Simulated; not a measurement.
# SnH₄O: single points with varied inputs

Aim: run SnH₄O under a spread of inputs, and see what each costs and gives.

Program: an electronic-structure code, Gaussian basis. Level of theory: the settings change from run to run. These are calculated values, not measurements.

### 1 The molecule

An earlier PBE0-D4 in a triple-zeta def2 set relaxation fixed the geometry. Sn takes a core potential in def2 sets; no spin-orbit term is included.

SMILES `[OH][SnH3]`, 6 atoms, charge 0, spin multiplicity 1.

Atoms are counted from 1 here; the program's logs count them from 0.

Bond lengths: O1–Sn2 1.970 Å, O1–H3 0.959 Å, Sn2–H4 1.709 Å, Sn2–H5 1.709 Å, Sn2–H6 1.698 Å. Angles: Sn2–O1–H3 113.2°, O1–Sn2–H4 108.5°, O1–Sn2–H5 108.5°, O1–Sn2–H6 103.1°, H4–Sn2–H5 110.8°, H4–Sn2–H6 112.8°, H5–Sn2–H6 112.7°.

### 2 wB97/def2-mTZVP

Options: unrestricted orbitals.

in.yaml reads:

```yaml
crystal:
  periodic: [false, false, false]
  atoms:
    - {symbol: O, position_ang: [0.914312, -0.752439, 0.930796]}
    - {symbol: Sn, position_ang: [-0.282347, 0.354232, -0.175111]}
    - {symbol: H, position_ang: [1.150181, -1.585079, 0.516790]}
    - {symbol: H, position_ang: [-1.721080, -0.523090, -0.461499]}
    - {symbol: H, position_ang: [0.514103, 0.711635, -1.644657]}
    - {symbol: H, position_ang: [-0.533069, 1.730741, 0.787381]}
basis:
  gaussian: {orbitals: def2-mTZVP}
magnetization: {spin_polarized: true, initial_magnetization: 0}
hamiltonian: {xc: {name: wB97}}
```

Command:

```sh
$ dft run in.yaml --threads 4 --pin off --events-out ev --progress --plain --max-ram 10444MiB
```

Log:

```text
Functional definition: wB97
  name "wB97"
  cite "Chai & Head-Gordon, J. Chem. Phys. 128, 084106 (2008) doi:10.1063/1.2834918"
  cite "Becke, J. Chem. Phys. 107, 8554 (1997) doi:10.1063/1.475007"
  parameter omega = 0.4/bohr
  parameter cx1 = 1.13116
  parameter cx2 = -2.74915
  parameter cx3 = 12.0900
  parameter cx4 = -5.71642
  parameter css1 = -2.55352
  parameter css2 = 11.8926
  parameter css3 = -26.9452
  parameter css4 = 17.0927
  parameter cos1 = 3.99051
  parameter cos2 = -17.0066
  parameter cos3 = 1.07292
  parameter cos4 = 8.88211
  # The coefficients of nought are those of the uniform gas.
  exchange = spin_sum(e_x_unif_sr(omega)*poly(b97_u_x, 1, cx1, cx2, cx3, cx4)) + exact_x_lr(omega)
  correlation = spin_sum(e_c_pw_same_spin*poly(b97_u_same, 1, css1, css2, css3, css4))
      + integral(e_c_pw_opposite_spin*poly(b97_u_opposite, 1, cos1, cos2, cos3, cos4))
705 factors; their error is unknown
283 factors; integrals over basis functions are off by at most 1.8e-5 eV
mean field evaluation 1: about -7940.1305 eV, gradient 3.7e1 eV
mean field evaluation 2: about -7937.0166 eV, gradient 4.8e1 eV
mean field evaluation 4: about -7944.7169 eV, gradient 4.8e-1 eV
mean field evaluation 8: about -7944.7007 eV, gradient 7.1e-2 eV
mean field evaluation 16: about -7944.7007 eV, gradient 1.7e-5 eV
mean field -7944.70074966 eV, -291.9623674383 hartree, gradient 1.7e-5 eV, S^2 0.000000; 0 other end points of the search recorded, 0 dependent functions left out
reference -7944.70073800 eV, -291.9623670098 hartree; 17, 17 occupied and 55, 55 virtual orbitals, 705 factors
Total energy: -7944.70073800 eV, -291.9623670098 hartree
```

Run time: 2.1 s. Hardware: 4 threads of Arm Neoverse V1, shared host.

⟨S²⟩ 0.000.

### 3 CAM-B3LYP/def2-TZVPD

Set apart from the defaults: unrestricted orbitals, coordinates scaled by 1.25, high accuracy.

in.yaml reads:

```yaml
crystal:
  periodic: [false, false, false]
  atoms:
    - {symbol: O, position_ang: [1.142891, -0.940548, 1.163495]}
    - {symbol: Sn, position_ang: [-0.352934, 0.442790, -0.218888]}
    - {symbol: H, position_ang: [1.437726, -1.981348, 0.645987]}
    - {symbol: H, position_ang: [-2.151350, -0.653863, -0.576874]}
    - {symbol: H, position_ang: [0.642628, 0.889544, -2.055821]}
    - {symbol: H, position_ang: [-0.666336, 2.163426, 0.984226]}
basis:
  gaussian: {orbitals: def2-TZVPD}
magnetization: {spin_polarized: true, initial_magnetization: 0}
hamiltonian: {xc: {name: CAM-B3LYP}}
accuracy: high
```

The command is unchanged.

Log, shortened:

```text
Functional definition: CAM-B3LYP
  name "CAM-B3LYP"
  cite "Yanai, Tew & Handy, Chem. Phys. Lett. 393, 51 (2004) doi:10.1016/j.cplett.2004.06.011"
  cite "Iikura, Tsuneda, Yanai & Hirao, J. Chem. Phys. 115, 3540 (2001) doi:10.1063/1.1383587"
  cite "Becke, Phys. Rev. A 38, 3098 (1988) doi:10.1103/PhysRevA.38.3098"
  cite "Lee, Yang & Parr, Phys. Rev. B 37, 785 (1988) doi:10.1103/PhysRevB.37.785"
  cite "Vosko, Wilk & Nusair, Can. J. Phys. 58, 1200 (1980) doi:10.1139/p80-159"
[...]
  # Exact exchange under (alpha + beta erf(omega r))/r, Becke's under what is left of 1/r.
[...]
2447 factors; integrals over basis functions are off by at most 3.6e-9 eV
599 factors; integrals over basis functions are off by at most 1.6e-9 eV
[...]
mean field -7938.75837746 eV, -291.7439892880 hartree, gradient 8.5e-8 eV, S^2 0.000000; 3 other end points of the search recorded, 0 dependent functions left out
reference -7938.75839863 eV, -291.7439900661 hartree; 17, 17 occupied and 115, 115 virtual orbitals, 2447 factors
Total energy: -7938.75839863 eV, -291.7439900661 hartree
```

It took 6 s on 4 threads of Arm Neoverse V1, shared host; peak memory 0.76 GiB.

⟨S²⟩ 0.000.

### 4 B2PLYP/def2-TZVPP

in.yaml reads:

```yaml
crystal:
  periodic: [false, false, false]
  atoms:
    - {symbol: O, position_ang: [0.914312, -0.752439, 0.930796]}
    - {symbol: Sn, position_ang: [-0.282347, 0.354232, -0.175111]}
    - {symbol: H, position_ang: [1.150181, -1.585079, 0.516790]}
    - {symbol: H, position_ang: [-1.721080, -0.523090, -0.461499]}
    - {symbol: H, position_ang: [0.514103, 0.711635, -1.644657]}
    - {symbol: H, position_ang: [-0.533069, 1.730741, 0.787381]}
basis:
  gaussian: {orbitals: def2-TZVPP}
hamiltonian: {xc: {name: B2PLYP}}
output: {forces: true}
```

Launched as before.

Log, shortened:

```text
Functional definition: B2PLYP
  name "B2PLYP"
  cite "Grimme, J. Chem. Phys. 124, 034108 (2006) doi:10.1063/1.2148954"
  cite "Becke, Phys. Rev. A 38, 3098 (1988) doi:10.1103/PhysRevA.38.3098"
  cite "Lee, Yang & Parr, Phys. Rev. B 37, 785 (1988) doi:10.1103/PhysRevB.37.785"
[...]
969 factors; integrals over basis functions are off by at most 1.0e-3 eV
[...]
mean field -7932.11165544 eV, -291.4997267589 hartree, gradient 5.4e-6 eV, S^2 0.000000; 0 other end points of the search recorded, 0 dependent functions left out
5 core orbitals not correlated: weight in the atoms' cores, before any rotation towards them, 1.000 or more for the frozen orbitals, at most 0.000 for the correlated occupied ones
reference -7932.11180854 eV, -291.4997323852 hartree; 12, 12 occupied and 120, 120 virtual orbitals, 969 factors
second order -19.11251058 eV of doubles, -0.00000000 eV of singles
[...]
Total energy: -7937.27218639 eV, -291.6893727736 hartree
Atom 0 at     0.914312    -0.752439     0.930796 Å, force     0.095049    -0.072818     0.103910 eV/Å
Atom 1 at    -0.282347     0.354232    -0.175111 Å, force    -0.141302     0.118698    -0.143127 eV/Å
Atom 2 at     1.150181    -1.585079     0.516790 Å, force     0.008861    -0.016908    -0.001256 eV/Å
Atom 3 at    -1.721080    -0.523090    -0.461499 Å, force     0.070855     0.054535     0.011806 eV/Å
Atom 4 at     0.514103     0.711635    -1.644657 Å, force    -0.048617    -0.011620     0.075071 eV/Å
Atom 5 at    -0.533069     1.730741     0.787381 Å, force     0.015154    -0.071888    -0.046404 eV/Å
Dipole moment:    -0.148693    -0.035231    -0.314943 e Å
```

Run time: 3.3 s. Hardware: 4 threads of Arm Neoverse V1, shared host; peak memory 0.46 GiB.

Largest force 0.234 eV/Å, dipole 1.68 D.

### 5 rPW86-PBE/def2-TZVPD

This run has unrestricted orbitals, atoms shaken by 0.03 Å, the search for lower states set to off.

in.yaml reads:

```yaml
crystal:
  periodic: [false, false, false]
  atoms:
    - {symbol: O, position_ang: [0.885184, -0.729000, 0.916212]}
    - {symbol: Sn, position_ang: [-0.240443, 0.365499, -0.198246]}
    - {symbol: H, position_ang: [1.126632, -1.607384, 0.542805]}
    - {symbol: H, position_ang: [-1.755420, -0.550535, -0.405158]}
    - {symbol: H, position_ang: [0.508527, 0.726153, -1.637890]}
    - {symbol: H, position_ang: [-0.498550, 1.692098, 0.772804]}
basis:
  gaussian: {orbitals: def2-TZVPD}
magnetization: {spin_polarized: true, initial_magnetization: 0}
hamiltonian: {xc: {name: rPW86-PBE}}
scf: {lower_state_search: off}
```

Same command.

Log, shortened:

```text
Functional definition: rPW86-PBE
  name "rPW86-PBE"
  cite "Murray, Lee & Langreth, J. Chem. Theory Comput. 5, 2754 (2009) doi:10.1021/ct900365q"
  cite "Perdew, Burke & Ernzerhof, Phys. Rev. Lett. 77, 3865 (1996) doi:10.1103/PhysRevLett.77.3865"
  parent pbe
[...]
792 factors; their error is unknown
[...]
mean field -7954.11532577 eV, -292.3083467291 hartree, gradient 2.7e-6 eV, S^2 0.000000; 0 other end points of the search recorded, 0 dependent functions left out
reference -7954.11545316 eV, -292.3083514104 hartree; 17, 17 occupied and 115, 115 virtual orbitals, 792 factors
Total energy: -7954.11545316 eV, -292.3083514104 hartree
Checks for a lower state left out: stability, starts, cluster_reference, orbital_swaps, neighbouring_geometries, increment
```

It took 1.9 s on 4 threads of Arm Neoverse V1, shared host.

⟨S²⟩ 0.000.

### 6 B97/def2-mTZVPP

This run has atoms shaken by 0.03 Å, the search for lower states set to off.

in.yaml reads:

```yaml
crystal:
  periodic: [false, false, false]
  atoms:
    - {symbol: O, position_ang: [0.882164, -0.751001, 0.913190]}
    - {symbol: Sn, position_ang: [-0.261170, 0.314785, -0.183384]}
    - {symbol: H, position_ang: [1.127937, -1.603318, 0.524594]}
    - {symbol: H, position_ang: [-1.694659, -0.444429, -0.462623]}
    - {symbol: H, position_ang: [0.509860, 0.701866, -1.640824]}
    - {symbol: H, position_ang: [-0.544839, 1.755321, 0.783316]}
basis:
  gaussian: {orbitals: def2-mTZVPP}
hamiltonian: {xc: {name: B97}}
scf: {lower_state_search: off}
output: {forces: true}
```

Same command.

Log, shortened:

```text
Functional definition: B97
  name "B97"
  cite "Becke, J. Chem. Phys. 107, 8554 (1997) doi:10.1063/1.475007"
[...]
      + integral(e_c_pw_opposite_spin*poly(b97_u_opposite, cos0, cos1, cos2))
[...]
837 factors; integrals over basis functions are off by at most 7.4e-4 eV
[...]
mean field -7943.94116844 eV, -291.9344533434 hartree, gradient 4.2e-6 eV, S^2 0.000000; 0 other end points of the search recorded, 0 dependent functions left out
[...]
reference -7943.94120149 eV, -291.9344545581 hartree; 17, 17 occupied and 63, 63 virtual orbitals, 837 factors
Total energy: -7943.94120149 eV, -291.9344545581 hartree
Atom 0 at     0.882164    -0.751001     0.913190 Å, force     1.339954    -1.553431     0.996152 eV/Å
Atom 1 at    -0.261170     0.314785    -0.183384 Å, force    -0.741855     2.337981    -0.423384 eV/Å
Atom 2 at     1.127937    -1.603318     0.524594 Å, force    -0.040656     0.287814     0.205078 eV/Å
Atom 3 at    -1.694659    -0.444429    -0.462623 Å, force    -0.907837    -0.591868    -0.186198 eV/Å
Atom 4 at     0.509860     0.701866    -1.640824 Å, force     0.183586     0.039846    -0.256744 eV/Å
Atom 5 at    -0.544839     1.755321     0.783316 Å, force     0.166808    -0.520342    -0.334903 eV/Å
Dipole moment:    -0.101520    -0.132560    -0.298332 e Å
Checks for a lower state left out: stability, starts, cluster_reference, orbital_swaps, neighbouring_geometries, increment
```

Wall time 1.1 s (4 threads of Arm Neoverse V1, shared host).

Largest force 2.489 eV/Å, dipole 1.64 D.

### 7 B2GP-PLYP/def2-mTZVP

This run has the search for lower states set to light.

in.yaml reads:

```yaml
crystal:
  periodic: [false, false, false]
  atoms:
    - {symbol: O, position_ang: [0.914312, -0.752439, 0.930796]}
    - {symbol: Sn, position_ang: [-0.282347, 0.354232, -0.175111]}
    - {symbol: H, position_ang: [1.150181, -1.585079, 0.516790]}
    - {symbol: H, position_ang: [-1.721080, -0.523090, -0.461499]}
    - {symbol: H, position_ang: [0.514103, 0.711635, -1.644657]}
    - {symbol: H, position_ang: [-0.533069, 1.730741, 0.787381]}
basis:
  gaussian: {orbitals: def2-mTZVP}
hamiltonian: {xc: {name: B2GP-PLYP}}
scf: {lower_state_search: light}
output: {forces: true}
```

The command is unchanged.

Log, shortened:

```text
Functional definition: B2GP-PLYP
  name "B2GP-PLYP"
  cite "Karton, Tarnopolsky, Lamère, Schatz & Martin, J. Phys. Chem. A 112, 12868 (2008) doi:10.1021/jp801805p"
  cite "Becke, Phys. Rev. A 38, 3098 (1988) doi:10.1103/PhysRevA.38.3098"
  cite "Lee, Yang & Parr, Phys. Rev. B 37, 785 (1988) doi:10.1103/PhysRevB.37.785"
[...]
788 factors; integrals over basis functions are off by at most 9.1e-4 eV
[...]
mean field -7928.35544558 eV, -291.3616885928 hartree, gradient 8.0e-6 eV, S^2 0.000000; 0 other end points of the search recorded, 0 dependent functions left out
5 core orbitals not correlated: weight in the atoms' cores, before any rotation towards them, 1.000 or more for the frozen orbitals, at most 0.000 for the correlated occupied ones
reference -7928.35555964 eV, -291.3616927845 hartree; 12, 12 occupied and 55, 55 virtual orbitals, 788 factors
second order -11.05612838 eV of doubles, -0.00000000 eV of singles
[...]
Total energy: -7932.33576586 eV, -291.5079626651 hartree
Atom 0 at     0.914312    -0.752439     0.930796 Å, force     0.156255     0.021432     0.315613 eV/Å
Atom 1 at    -0.282347     0.354232    -0.175111 Å, force    -0.210475     0.186042    -0.203825 eV/Å
Atom 2 at     1.150181    -1.585079     0.516790 Å, force     0.108886    -0.274470    -0.078472 eV/Å
Atom 3 at    -1.721080    -0.523090    -0.461499 Å, force    -0.035854     0.009109    -0.017247 eV/Å
Atom 4 at     0.514103     0.711635    -1.644657 Å, force    -0.008467     0.024122    -0.031719 eV/Å
Atom 5 at    -0.533069     1.730741     0.787381 Å, force    -0.010345     0.033765     0.015650 eV/Å
Dipole moment:    -0.157810    -0.026163    -0.322721 e Å
```

It took 1.6 s on 4 threads of Arm Neoverse V1, shared host.

Largest force 0.353 eV/Å, dipole 1.73 D.

### 8 HF/def2-TZVP

Changes to in.yaml since step 7:

```diff
@@ -10,5 +10,4 @@
 basis:
-  gaussian: {orbitals: def2-mTZVP}
-hamiltonian: {xc: {name: B2GP-PLYP}}
-scf: {lower_state_search: light}
+  gaussian: {orbitals: def2-TZVP}
+hamiltonian: {xc: {name: HF}}
 output: {forces: true}
```

Same command.

Log, shortened:

```text
Functional definition: HF
  name "HF"
  cite "Fock, Z. Phys. 61, 126 (1930) doi:10.1007/BF01340294"
  parent pbe
[...]
886 factors; their error is unknown
[...]
mean field -7906.65471986 eV, -290.5642016318 hartree, gradient 2.4e-5 eV, S^2 0.000000; 0 other end points of the search recorded, 0 dependent functions left out
[...]
reference -7906.65471986 eV, -290.5642016318 hartree; 17, 17 occupied and 88, 88 virtual orbitals, 886 factors
Total energy: -7906.65471986 eV, -290.5642016318 hartree
Atom 0 at     0.914312    -0.752439     0.930796 Å, force    -0.084819    -0.719694    -0.899065 eV/Å
Atom 1 at    -0.282347     0.354232    -0.175111 Å, force     0.238447    -0.126030     0.317121 eV/Å
Atom 2 at     1.150181    -1.585079     0.516790 Å, force    -0.148446     0.834652     0.579616 eV/Å
Atom 3 at    -1.721080    -0.523090    -0.461499 Å, force     0.046703     0.016185     0.004507 eV/Å
Atom 4 at     0.514103     0.711635    -1.644657 Å, force    -0.020677    -0.021011     0.040068 eV/Å
Atom 5 at    -0.533069     1.730741     0.787381 Å, force    -0.031207     0.015897    -0.042248 eV/Å
Dipole moment:    -0.179581    -0.032265    -0.369874 e Å
```

It took 0.4 s on 4 threads of Arm Neoverse V1, shared host.

Largest force 1.155 eV/Å, dipole 1.98 D.

### 9 HSE06/def2-TZVP

Options: D3(BJ) dispersion, high accuracy.

Changes to in.yaml since step 8:

```diff
@@ -11,3 +11,4 @@
   gaussian: {orbitals: def2-TZVP}
-hamiltonian: {xc: {name: HF}}
+hamiltonian: {xc: {name: HSE06}, dispersion: d3bj}
+accuracy: high
 output: {forces: true}
```

The command is unchanged.

Log, shortened:

```text
Functional definition: HSE06
  name "HSE06"
  cite "Heyd, Scuseria & Ernzerhof, J. Chem. Phys. 118, 8207 (2003) doi:10.1063/1.1564060"
  cite "Krukau, Vydrov, Izmaylov & Scuseria, J. Chem. Phys. 125, 224106 (2006) doi:10.1063/1.2404663"
  cite "Heyd & Scuseria, J. Chem. Phys. 120, 7274 (2004) doi:10.1063/1.1668634"
  cite "Ernzerhof & Perdew, J. Chem. Phys. 109, 3313 (1998) doi:10.1063/1.476928"
  cite "Perdew, Burke & Ernzerhof, Phys. Rev. Lett. 77, 3865 (1996) doi:10.1103/PhysRevLett.77.3865"
  parent pbe
[...]
  # The whole range is PBE's own exchange, as in plane waves. The composition of these papers is wPBEh.
[...]
2039 factors; integrals over basis functions are off by at most 3.8e-9 eV
90 factors; integrals over basis functions are off by at most 1.6e-9 eV
[...]
mean field -7942.01495001 eV, -291.8636661218 hartree, gradient 4.7e-8 eV, S^2 0.000000; 0 other end points of the search recorded, 0 dependent functions left out
[...]
reference -7942.01495451 eV, -291.8636662872 hartree; 17, 17 occupied and 88, 88 virtual orbitals, 2039 factors
Total energy: -7942.06722625 eV, -291.8655872381 hartree
Atom 0 at     0.914312    -0.752439     0.930796 Å, force     0.004799     0.002716     0.012221 eV/Å
Atom 1 at    -0.282347     0.354232    -0.175111 Å, force    -0.002340     0.000751    -0.003749 eV/Å
Atom 2 at     1.150181    -1.585079     0.516790 Å, force    -0.000074    -0.005382    -0.006088 eV/Å
Atom 3 at    -1.721080    -0.523090    -0.461499 Å, force    -0.003496    -0.001650    -0.000994 eV/Å
Atom 4 at     0.514103     0.711635    -1.644657 Å, force     0.001391     0.000947    -0.003570 eV/Å
Atom 5 at    -0.533069     1.730741     0.787381 Å, force    -0.000280     0.002618     0.002180 eV/Å
Dipole moment:    -0.147069    -0.044620    -0.321568 e Å
```

Wall time 3.2 s (4 threads of Arm Neoverse V1, shared host); peak memory 0.36 GiB.

Largest force 0.013 eV/Å, dipole 1.71 D.

### 10 All runs side by side

| level | charge | multiplicity | geometry | functions | energy (eV) | time |
| --- | --- | --- | --- | --- | --- | --- |
| wB97/def2-mTZVP | 0 | 1 | relaxed | 72 | -7944.701 | 2.1 s |
| CAM-B3LYP/def2-TZVPD | 0 | 1 | scaled | 132 | -7938.758 | 6 s |
| B2PLYP/def2-TZVPP | 0 | 1 | relaxed | 137 | -7937.272 | 3.3 s |
| rPW86-PBE/def2-TZVPD | 0 | 1 | shaken | 132 | -7954.115 | 1.9 s |
| B97/def2-mTZVPP | 0 | 1 | shaken | 80 | -7943.941 | 1.1 s |
| B2GP-PLYP/def2-mTZVP | 0 | 1 | relaxed | 72 | -7932.336 | 1.6 s |
| HF/def2-TZVP | 0 | 1 | relaxed | 105 | -7906.655 | 0.4 s |
| HSE06/def2-TZVP | 0 | 1 | relaxed | 105 | -7942.067 | 3.2 s |

### 11 Summary of results

| quantity | value |
| --- | --- |
| runs | 8 |
| quickest | HF/def2-TZVP, 0.4 s |
| slowest | CAM-B3LYP/def2-TZVPD, 6 s |
| spread of total energies, same state and geometry | 38.0 eV |
| dipole, same state and geometry | 1.68 to 1.98 D |

Run time spans a factor of 15, from HF/def2-TZVP to CAM-B3LYP/def2-TZVPD. The jobs differ in tasks and options as well as level. At the PBE0-D4/def2-TZVP geometry and in the same state, runs without warnings or point charges leave forces up to 1.15 eV/Å (HF/def2-TZVP), against 2.5 eV/Å where the atoms were moved. At that geometry and state the dipole changes by 18 % between the lowest and highest value.
